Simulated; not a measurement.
**C35H36 atom sphere (C35H36): one molecule under many settings**

Aim: run C35H36 atom sphere (C35H36) under a spread of inputs, and see what each costs and gives.

Method: the settings change from run to run; program: unnamed code, Gaussian basis.

## Step 1: The relaxed structure

The geometry comes from an earlier relaxation with PBE-D4/def2-SVP; it is a stationary point, not always the lowest conformer.

71 atoms, charge 0, spin multiplicity 1.

Atoms are counted from 1 here; the program's logs count them from 0.

Bond lengths: C1–C20 1.541 Å, C1–C21 1.541 Å, C1–C23 1.548 Å, C1–H36 1.115 Å, C2–C20 1.541 Å, C2–C22 1.541 Å, C2–C24 1.548 Å, C2–H37 1.115 Å, C3–C20 1.533 Å, C3–C25 1.533 Å, C3–H38 1.111 Å, C3–H39 1.111 Å, C4–C23 1.548 Å, C4–C25 1.541 Å, C4–C26 1.541 Å, C4–H40 1.115 Å, C5–C24 1.548 Å, C5–C25 1.541 Å and more. Angles: C20–C1–C21 111.3°, C20–C1–C23 109.6°, C20–C1–H36 109.1°, C21–C1–C23 109.6°, C21–C1–H36 109.1°, C23–C1–H36 108.1°, C20–C2–C22 111.3°, C20–C2–C24 109.6°, C20–C2–H37 109.1°, C22–C2–C24 109.6°, C22–C2–H37 109.1°, C24–C2–H37 108.1°, C20–C3–C25 109.5°, C20–C3–H38 110.1°, C20–C3–H39 110.1°, C25–C3–H38 110.1°, C25–C3–H39 110.1°, H38–C3–H39 107.0° and more.

## Step 2: RPA/6-31G*

Options: atoms shaken by 0.15 Å, density fitting with def2-universal-jkfit, a grid of angular degree 47, correlated electrons set to all.

in.yaml

```yaml
crystal:
  periodic: [false, false, false]
  atoms:
    - {symbol: C, position_ang: [-2.055263, -1.856214, 0.223213]}
    - {symbol: C, position_ang: [-1.590208, -0.037718, -1.601255]}
    - {symbol: C, position_ang: [-3.719115, 0.037259, -0.107986]}
    - {symbol: C, position_ang: [-2.027753, -0.197002, 1.857584]}
    - {symbol: C, position_ang: [-1.826978, 1.783418, -0.115603]}
    - {symbol: C, position_ang: [0.139966, -2.004066, -1.792334]}
    - {symbol: C, position_ang: [0.129224, -3.515363, -0.131722]}
    - {symbol: C, position_ang: [0.003617, -2.099343, 1.623840]}
    - {symbol: C, position_ang: [1.992449, -2.087087, -0.148956]}
    - {symbol: C, position_ang: [0.044165, 0.100719, -3.465486]}
    - {symbol: C, position_ang: [0.144915, 1.776798, -1.641977]}
    - {symbol: C, position_ang: [1.730271, 0.278338, -1.976827]}
    - {symbol: C, position_ang: [-0.031991, -0.002551, 0.013321]}
    - {symbol: C, position_ang: [-0.028178, 1.568501, 1.739067]}
    - {symbol: C, position_ang: [1.724031, -0.345513, 1.674155]}
    - {symbol: C, position_ang: [1.882294, 1.685236, 0.216690]}
    - {symbol: C, position_ang: [0.123335, -0.079452, 3.374416]}
    - {symbol: C, position_ang: [0.066452, 3.517045, -0.081418]}
    - {symbol: C, position_ang: [3.653360, -0.136982, -0.091298]}
    - {symbol: C, position_ang: [-2.716858, -1.199440, -0.915619]}
    - {symbol: C, position_ang: [-1.031191, -2.849151, -0.811741]}
    - {symbol: C, position_ang: [-1.140273, -0.727676, -2.585944]}
    - {symbol: C, position_ang: [-0.671631, -1.031426, 0.733595]}
    - {symbol: C, position_ang: [-0.968118, 1.041006, -0.936881]}
    - {symbol: C, position_ang: [-2.778629, 0.985611, 0.491843]}
    - {symbol: C, position_ang: [-0.969965, 1.010982, 2.823459]}
    - {symbol: C, position_ang: [-0.668823, 2.459796, 0.714138]}
    - {symbol: C, position_ang: [0.573060, -0.798315, -0.709182]}
    - {symbol: C, position_ang: [0.908770, -2.958132, 1.056477]}
    - {symbol: C, position_ang: [0.842764, -0.919353, 2.676386]}
    - {symbol: C, position_ang: [2.481456, -1.152411, 1.000946]}
    - {symbol: C, position_ang: [0.946023, 0.897861, -2.870196]}
    - {symbol: C, position_ang: [0.840808, 2.842891, -1.113342]}
    - {symbol: C, position_ang: [2.397583, 0.641267, -0.789332]}
    - {symbol: C, position_ang: [0.898555, 0.909330, 0.839589]}
    - {symbol: H, position_ang: [-2.534194, -2.610130, 0.689988]}
    - {symbol: H, position_ang: [-2.519931, 0.615592, -2.539597]}
    - {symbol: H, position_ang: [-4.536565, -0.437697, 0.623360]}
    - {symbol: H, position_ang: [-4.317309, 0.598691, -0.804295]}
    - {symbol: H, position_ang: [-2.347894, -0.657790, 2.425396]}
    - {symbol: H, position_ang: [-2.530491, 2.335000, -0.793637]}
    - {symbol: H, position_ang: [0.770366, -2.436092, -2.607500]}
    - {symbol: H, position_ang: [-0.606157, -3.966994, 0.366368]}
    - {symbol: H, position_ang: [0.462052, -4.148399, -0.890682]}
    - {symbol: H, position_ang: [-0.639697, -2.451240, 2.371345]}
    - {symbol: H, position_ang: [2.505963, -2.520628, -0.572976]}
    - {symbol: H, position_ang: [-0.837292, 0.649718, -4.206102]}
    - {symbol: H, position_ang: [0.854337, -0.686720, -4.226205]}
    - {symbol: H, position_ang: [-0.349367, 2.616320, -2.464081]}
    - {symbol: H, position_ang: [2.434661, -0.832115, -2.572467]}
    - {symbol: H, position_ang: [0.600086, 2.347942, 2.556012]}
    - {symbol: H, position_ang: [2.436576, 0.416775, 2.427101]}
    - {symbol: H, position_ang: [2.367572, 2.557629, 0.932085]}
    - {symbol: H, position_ang: [-0.510208, -0.718728, 4.330083]}
    - {symbol: H, position_ang: [0.527372, 0.549098, 4.078616]}
    - {symbol: H, position_ang: [-0.409056, 4.201128, -0.583019]}
    - {symbol: H, position_ang: [0.518364, 4.369635, 0.755691]}
    - {symbol: H, position_ang: [4.271783, -0.450054, -0.625788]}
    - {symbol: H, position_ang: [4.378301, 0.870733, 0.646339]}
    - {symbol: H, position_ang: [-3.170637, -1.650472, -1.954143]}
    - {symbol: H, position_ang: [-1.505922, -3.614635, -1.706441]}
    - {symbol: H, position_ang: [-1.584142, -1.606080, -3.336568]}
    - {symbol: H, position_ang: [-3.081874, 1.724316, 1.659366]}
    - {symbol: H, position_ang: [-1.539847, 1.593846, 3.193876]}
    - {symbol: H, position_ang: [-1.525656, 3.204344, 1.575022]}
    - {symbol: H, position_ang: [1.618857, -3.323745, 1.655246]}
    - {symbol: H, position_ang: [1.480724, -1.765245, 3.486755]}
    - {symbol: H, position_ang: [3.407357, -1.683739, 1.596791]}
    - {symbol: H, position_ang: [1.592963, 1.856007, -3.243816]}
    - {symbol: H, position_ang: [1.441162, 3.154039, -1.713320]}
    - {symbol: H, position_ang: [3.339306, 1.685131, -1.505556]}
basis:
  gaussian: {orbitals: "6-31G*", fitting: {mean_field: def2-universal-jkfit}, final_grid: {core_spheres: 20, valence_spheres: 16, degree: 47}}
hamiltonian: {xc: {name: PBE0}}
correlation: {method: rpa, electrons: all}
```

Launch:

```sh
$ dft run in.yaml --threads 2 --pin off --events-out ev --progress --plain --max-ram 32768MiB --backend cuda --devices 0, --max-vram 18GiB
```

The log of the run:

```text
Functional definition: PBE0
  name "PBE0"
  cite "Adamo & Barone, J. Chem. Phys. 110, 6158 (1999) doi:10.1063/1.478522"
  cite "Perdew, Burke & Ernzerhof, Phys. Rev. Lett. 77, 3865 (1996) doi:10.1103/PhysRevLett.77.3865"
  parent pbe
  parameter a = 0.25
  parameter kappa = 0.804
  parameter beta = 0.06672455060314922
  exchange = (1 - a)*pbe_x(kappa = kappa, mu = beta*pi^2/3) + a*exact_x
  correlation = pbe_c(beta = beta)
3273 factors; integrals over basis functions are off by at most 6.5e-2 eV
mean field evaluation 1: about -36749.9899 eV, gradient 1.1e2 eV
mean field evaluation 2: about -36749.9857 eV, gradient 1.1e2 eV
mean field evaluation 4: about -36771.0995 eV, gradient 6.8e1 eV
mean field evaluation 8: about -36780.5083 eV, gradient 1.3e0 eV
mean field evaluation 16: about -36780.5147 eV, gradient 1.8e-3 eV
mean field -36780.51466382 eV, -1351.6589831669 hartree, gradient 2.3e-6 eV, S^2 0.000000; 0 other end points of the search recorded, 0 dependent functions left out
reference -36561.21131203 eV, -1343.5997336381 hartree; 123, 123 occupied and 474, 474 virtual orbitals, 3273 factors
Total energy: -36755.87041064 eV, -1350.7533235673 hartree
```

Wall time 31 s (1 × H100 (card shared with other runs) with 2 threads of AMD EPYC 7R13, shared host); peak host memory 4.7 GiB.

## Step 3: BHLYP/6-31G

Set apart from the defaults: charge -1, multiplicity 2, coordinates scaled by 1.05, D3(BJ) with three-body dispersion.

in.yaml

```yaml
crystal:
  periodic: [false, false, false]
  atoms:
    - {symbol: C, position_ang: [-1.874385, -1.871754, -0.017669]}
    - {symbol: C, position_ang: [-1.871524, -0.015009, -1.874709]}
    - {symbol: C, position_ang: [-3.747919, 0.002568, -0.003123]}
    - {symbol: C, position_ang: [-1.874657, 0.017658, 1.871507]}
    - {symbol: C, position_ang: [-1.871792, 1.874404, 0.014446]}
    - {symbol: C, position_ang: [-0.015910, -1.873193, -1.872989]}
    - {symbol: C, position_ang: [-0.002765, -3.747924, 0.000302]}
    - {symbol: C, position_ang: [0.013264, -1.872943, 1.873225]}
    - {symbol: C, position_ang: [1.871732, -1.874437, 0.017885]}
    - {symbol: C, position_ang: [0.003233, -0.000300, -3.747953]}
    - {symbol: C, position_ang: [0.019089, 1.872939, -1.873230]}
    - {symbol: C, position_ang: [1.874697, 0.014735, -1.871492]}
    - {symbol: C, position_ang: [-0.000011, 0.000005, -0.000016]}
    - {symbol: C, position_ang: [-0.016435, 1.873244, 1.872922]}
    - {symbol: C, position_ang: [1.871496, -0.017382, 1.874642]}
    - {symbol: C, position_ang: [1.874418, 1.871766, -0.014751]}
    - {symbol: C, position_ang: [-0.003138, 0.000311, 3.747908]}
    - {symbol: C, position_ang: [0.002686, 3.747920, -0.000233]}
    - {symbol: C, position_ang: [3.747923, -0.002591, 0.003223]}
    - {symbol: C, position_ang: [-2.817945, -0.927610, -0.931850]}
    - {symbol: C, position_ang: [-0.930710, -2.817473, -0.930147]}
    - {symbol: C, position_ang: [-0.927765, -0.929050, -2.818849]}
    - {symbol: C, position_ang: [-0.948280, -0.946066, 0.946067]}
    - {symbol: C, position_ang: [-0.945350, 0.947416, -0.947711]}
    - {symbol: C, position_ang: [-2.818220, 0.931552, 0.927053]}
    - {symbol: C, position_ang: [-0.931220, 0.930405, 2.817224]}
    - {symbol: C, position_ang: [-0.928308, 2.818813, 0.928511]}
    - {symbol: C, position_ang: [0.946940, -0.947555, -0.945952]}
    - {symbol: C, position_ang: [0.926677, -2.818695, 0.930500]}
    - {symbol: C, position_ang: [0.926471, -0.929952, 2.818916]}
    - {symbol: C, position_ang: [2.816632, -0.931460, 0.931938]}
    - {symbol: C, position_ang: [0.932568, 0.928649, -2.817379]}
    - {symbol: C, position_ang: [0.932286, 2.817367, -0.928945]}
    - {symbol: C, position_ang: [2.819529, 0.927468, -0.927183]}
    - {symbol: C, position_ang: [0.946668, 0.946213, 0.947524]}
    - {symbol: H, position_ang: [-2.548558, -2.544422, 0.662728]}
    - {symbol: H, position_ang: [-2.543650, 0.666338, -2.548458]}
    - {symbol: H, position_ang: [-4.442923, -0.660366, 0.659806]}
    - {symbol: H, position_ang: [-4.441187, 0.666285, -0.667080]}
    - {symbol: H, position_ang: [-2.548823, -0.662743, 2.544174]}
    - {symbol: H, position_ang: [-2.543908, 2.547991, -0.667084]}
    - {symbol: H, position_ang: [0.665113, -2.546862, -2.545538]}
    - {symbol: H, position_ang: [-0.667364, -4.441363, 0.663208]}
    - {symbol: H, position_ang: [0.660607, -4.442787, -0.662343]}
    - {symbol: H, position_ang: [-0.668699, -2.545531, 2.545898]}
    - {symbol: H, position_ang: [2.544950, -2.548167, -0.662410]}
    - {symbol: H, position_ang: [-0.659037, 0.663442, -4.442812]}
    - {symbol: H, position_ang: [0.666798, -0.664229, -4.441392]}
    - {symbol: H, position_ang: [-0.660795, 2.546528, -2.547006]}
    - {symbol: H, position_ang: [2.547936, -0.666716, -2.544023]}
    - {symbol: H, position_ang: [0.664416, 2.545972, 2.546588]}
    - {symbol: H, position_ang: [2.544578, 0.663105, 2.548310]}
    - {symbol: H, position_ang: [2.547456, 2.544512, 0.666694]}
    - {symbol: H, position_ang: [-0.667573, -0.662498, 4.441591]}
    - {symbol: H, position_ang: [0.660182, 0.663291, 4.442499]}
    - {symbol: H, position_ang: [-0.659582, 4.442576, -0.664184]}
    - {symbol: H, position_ang: [0.666036, 4.441561, 0.663703]}
    - {symbol: H, position_ang: [4.442308, -0.666394, -0.659485]}
    - {symbol: H, position_ang: [4.441804, 0.660410, 0.667263]}
    - {symbol: H, position_ang: [-3.485374, -1.605304, -1.610474]}
    - {symbol: H, position_ang: [-1.608762, -3.484469, -1.608836]}
    - {symbol: H, position_ang: [-1.605789, -1.606786, -3.486851]}
    - {symbol: H, position_ang: [-3.485809, 1.610202, 1.604563]}
    - {symbol: H, position_ang: [-1.609430, 1.609092, 3.484062]}
    - {symbol: H, position_ang: [-1.606559, 3.486793, 1.606039]}
    - {symbol: H, position_ang: [1.603761, -3.486605, 1.609263]}
    - {symbol: H, position_ang: [1.603558, -1.608552, 3.486983]}
    - {symbol: H, position_ang: [3.483082, -1.609997, 1.610684]}
    - {symbol: H, position_ang: [1.611747, 1.606267, -3.484318]}
    - {symbol: H, position_ang: [1.611445, 3.484328, -1.606567]}
    - {symbol: H, position_ang: [3.488060, 1.605081, -1.604796]}
basis:
  gaussian: {orbitals: 6-31G}
total_charge: -1
magnetization: {spin_polarized: true, initial_magnetization: 1}
hamiltonian: {xc: {name: BHLYP}, dispersion: d3bjatm}
scf: {omitted_lower_state_checks: [starts]}
output: {forces: true}
```

Same command.

The log of the run:

```text
Functional definition: BHLYP
  name "BHLYP"
  cite "Becke, J. Chem. Phys. 98, 1372 (1993) doi:10.1063/1.464304"
  cite "Becke, Phys. Rev. A 38, 3098 (1988) doi:10.1103/PhysRevA.38.3098"
  cite "Lee, Yang & Parr, Phys. Rev. B 37, 785 (1988) doi:10.1103/PhysRevB.37.785"
  parameter a = 0.5
  exchange = (1 - a)*b88_x + a*exact_x
  correlation = lyp_c
these checks for a lower state are left out or cut short: starts
5597 factors; integrals over basis functions are off by at most 1.5e-4 eV
mean field evaluation 1: about -36833.7738 eV, gradient 3.8e1 eV
mean field evaluation 2: about -36836.7928 eV, gradient 3.3e1 eV
mean field evaluation 4: about -36842.4004 eV, gradient 4.3e0 eV
mean field evaluation 8: about -36842.2193 eV, gradient 1.0e-1 eV
mean field evaluation 16: about -36842.2194 eV, gradient 1.3e-4 eV
mean field -36842.21939634 eV, -1353.9265902621 hartree, gradient 2.2e-5 eV, S^2 0.750589; 0 other end points of the search recorded, 0 dependent functions left out
the calculation of the forces begins
reference -36842.21975900 eV, -1353.9266035899 hartree; 124, 123 occupied and 263, 264 virtual orbitals, 5597 factors
Total energy: -36846.81036852 eV, -1354.0953053779 hartree
Atom 0 at    -1.874385    -1.871754    -0.017669 Å, force     0.089889     0.089465     0.124233 eV/Å
Atom 1 at    -1.871524    -0.015009    -1.874709 Å, force     0.089959     0.124502     0.090050 eV/Å
Atom 2 at    -3.747919     0.002568    -0.003123 Å, force     0.061575    -0.000245    -0.000025 eV/Å
Atom 3 at    -1.874657     0.017658     1.871507 Å, force     0.090181    -0.124333    -0.089851 eV/Å
Atom 4 at    -1.871792     1.874404     0.014446 Å, force     0.089976    -0.089712    -0.124175 eV/Å
Atom 5 at    -0.015910    -1.873193    -1.872989 Å, force     0.124355     0.089567     0.089712 eV/Å
Atom 6 at    -0.002765    -3.747924     0.000302 Å, force    -0.000029     0.061147    -0.000033 eV/Å
Atom 7 at     0.013264    -1.872943     1.873225 Å, force    -0.124220     0.089842    -0.089719 eV/Å
Atom 8 at     1.871732    -1.874437     0.017885 Å, force    -0.089891     0.089654    -0.124203 eV/Å
Atom 9 at     0.003233    -0.000300    -3.747953 Å, force    -0.000036     0.000054     0.061373 eV/Å
Atom 10 at     0.019089     1.872939    -1.873230 Å, force    -0.124524    -0.089578     0.089784 eV/Å
Atom 11 at     1.874697     0.014735    -1.871492 Å, force    -0.090103    -0.124370     0.089572 eV/Å
Atom 12 at    -0.000011     0.000005    -0.000016 Å, force     0.000174    -0.000084     0.000005 eV/Å
Atom 13 at    -0.016435     1.873244     1.872922 Å, force     0.124136    -0.089998    -0.089784 eV/Å
Atom 14 at     1.871496    -0.017382     1.874642 Å, force    -0.089990     0.124205    -0.089737 eV/Å
Atom 15 at     1.874418     1.871766    -0.014751 Å, force    -0.090111    -0.089546     0.124121 eV/Å
Atom 16 at    -0.003138     0.000311     3.747908 Å, force     0.000137     0.000162    -0.061298 eV/Å
Atom 17 at     0.002686     3.747920    -0.000233 Å, force    -0.000226    -0.061150    -0.000348 eV/Å
Atom 18 at     3.747923    -0.002591     0.003223 Å, force    -0.061580     0.000068    -0.000105 eV/Å
Atom 19 at    -2.817945    -0.927610    -0.931850 Å, force     0.352550    -0.010527    -0.009858 eV/Å
Atom 20 at    -0.930710    -2.817473    -0.930147 Å, force    -0.010569     0.353097    -0.010200 eV/Å
Atom 21 at    -0.927765    -0.929050    -2.818849 Å, force    -0.010866    -0.010873     0.353252 eV/Å
Atom 22 at    -0.948280    -0.946066     0.946067 Å, force     0.158563     0.158563    -0.158446 eV/Å
Atom 23 at    -0.945350     0.947416    -0.947711 Å, force     0.158195    -0.158899     0.158840 eV/Å
Atom 24 at    -2.818220     0.931552     0.927053 Å, force     0.352897     0.010364     0.010946 eV/Å
Atom 25 at    -0.931220     0.930405     2.817224 Å, force    -0.010134     0.010366    -0.353208 eV/Å
Atom 26 at    -0.928308     2.818813     0.928511 Å, force    -0.010759    -0.353266     0.010683 eV/Å
Atom 27 at     0.946940    -0.947555    -0.945952 Å, force    -0.158426     0.158944     0.158298 eV/Å
Atom 28 at     0.926677    -2.818695     0.930500 Å, force     0.011054     0.353280     0.010565 eV/Å
Atom 29 at     0.926471    -0.929952     2.818916 Å, force     0.010853    -0.010707    -0.353172 eV/Å
Atom 30 at     2.816632    -0.931460     0.931938 Å, force    -0.352709    -0.009984     0.010318 eV/Å
Atom 31 at     0.932568     0.928649    -2.817379 Å, force     0.010220     0.010718     0.353159 eV/Å
Atom 32 at     0.932286     2.817367    -0.928945 Å, force     0.010257    -0.353120    -0.010297 eV/Å
Atom 33 at     2.819529     0.927468    -0.927183 Å, force    -0.352958     0.010774    -0.010775 eV/Å
Atom 34 at     0.946668     0.946213     0.947524 Å, force    -0.158115    -0.158353    -0.158710 eV/Å
Atom 35 at    -2.548558    -2.544422     0.662728 Å, force     1.122516     1.120244    -1.088525 eV/Å
Atom 36 at    -2.543650     0.666338    -2.548458 Å, force     1.119358    -1.090094     1.121892 eV/Å
Atom 37 at    -4.442923    -0.660366     0.659806 Å, force     1.334328     1.136316    -1.136349 eV/Å
Atom 38 at    -4.441187     0.666285    -0.667080 Å, force     1.331627    -1.137645     1.138310 eV/Å
Atom 39 at    -2.548823    -0.662743     2.544174 Å, force     1.122512     1.088522    -1.120259 eV/Å
Atom 40 at    -2.543908     2.547991    -0.667084 Å, force     1.119381    -1.121786     1.090452 eV/Å
Atom 41 at     0.665113    -2.546862    -2.545538 Å, force    -1.089583     1.121783     1.120148 eV/Å
Atom 42 at    -0.667364    -4.441363     0.663208 Å, force     1.139554     1.331720    -1.136243 eV/Å
Atom 43 at     0.660607    -4.442787    -0.662343 Å, force    -1.136985     1.334534     1.135817 eV/Å
Atom 44 at    -0.668699    -2.545531     2.545898 Å, force     1.091050     1.120017    -1.120374 eV/Å
Atom 45 at     2.544950    -2.548167    -0.662410 Å, force    -1.121002     1.122168     1.088333 eV/Å
Atom 46 at    -0.659037     0.663442    -4.442812 Å, force     1.135087    -1.137614     1.334398 eV/Å
Atom 47 at     0.666798    -0.664229    -4.441392 Å, force    -1.137609     1.137958     1.331749 eV/Å
Atom 48 at    -0.660795     2.546528    -2.547006 Å, force     1.087756    -1.121730     1.121958 eV/Å
Atom 49 at     2.547936    -0.666716    -2.544023 Å, force    -1.121083     1.090268     1.119923 eV/Å
Atom 50 at     0.664416     2.545972     2.546588 Å, force    -1.089374    -1.120351    -1.121848 eV/Å
Atom 51 at     2.544578     0.663105     2.548310 Å, force    -1.120848    -1.088623    -1.121867 eV/Å
Atom 52 at     2.547456     2.544512     0.666694 Å, force    -1.120817    -1.120365    -1.090221 eV/Å
Atom 53 at    -0.667573    -0.662498     4.441591 Å, force     1.139178     1.136050    -1.332266 eV/Å
Atom 54 at     0.660182     0.663291     4.442499 Å, force    -1.137037    -1.136495    -1.333723 eV/Å
Atom 55 at    -0.659582     4.442576    -0.664184 Å, force     1.134991    -1.333934     1.138070 eV/Å
Atom 56 at     0.666036     4.441561     0.663703 Å, force    -1.137133    -1.332152    -1.138058 eV/Å
Atom 57 at     4.442308    -0.666394    -0.659485 Å, force    -1.333554     1.137856     1.135978 eV/Å
Atom 58 at     4.441804     0.660410     0.667263 Å, force    -1.332406    -1.136465    -1.138533 eV/Å
Atom 59 at    -3.485374    -1.605304    -1.610474 Å, force     1.131322     1.122921     1.124553 eV/Å
Atom 60 at    -1.608762    -3.484469    -1.608836 Å, force     1.123691     1.130232     1.124774 eV/Å
Atom 61 at    -1.605789    -1.606786    -3.486851 Å, force     1.123584     1.123243     1.132070 eV/Å
Atom 62 at    -3.485809     1.610202     1.604563 Å, force     1.131412    -1.124597    -1.122729 eV/Å
Atom 63 at    -1.609430     1.609092     3.484062 Å, force     1.123896    -1.124793    -1.130037 eV/Å
Atom 64 at    -1.606559     3.486793     1.606039 Å, force     1.124042    -1.131945    -1.122851 eV/Å
Atom 65 at     1.603761    -3.486605     1.609263 Å, force    -1.122067     1.131885    -1.124891 eV/Å
Atom 66 at     1.603558    -1.608552     3.486983 Å, force    -1.122023     1.124660    -1.132000 eV/Å
Atom 67 at     3.483082    -1.609997     1.610684 Å, force    -1.129637     1.124408    -1.124791 eV/Å
Atom 68 at     1.611747     1.606267    -3.484318 Å, force    -1.125504    -1.122947     1.130293 eV/Å
Atom 69 at     1.611445     3.484328    -1.606567 Å, force    -1.125447    -1.130397     1.123037 eV/Å
Atom 70 at     3.488060     1.605081    -1.604796 Å, force    -1.132905    -1.122883     1.122842 eV/Å
Dipole moment:     0.000000     0.000009    -0.000052 e Å
Checks for a lower state left out: starts
```

Wall time 28 s (1 × H100 (card shared with other runs) with 2 threads of AMD EPYC 7R13, shared host); peak host memory 2.8 GiB.

Largest force 2.089 eV/Å, ⟨S²⟩ 0.751.

[end of part 1 of 2]
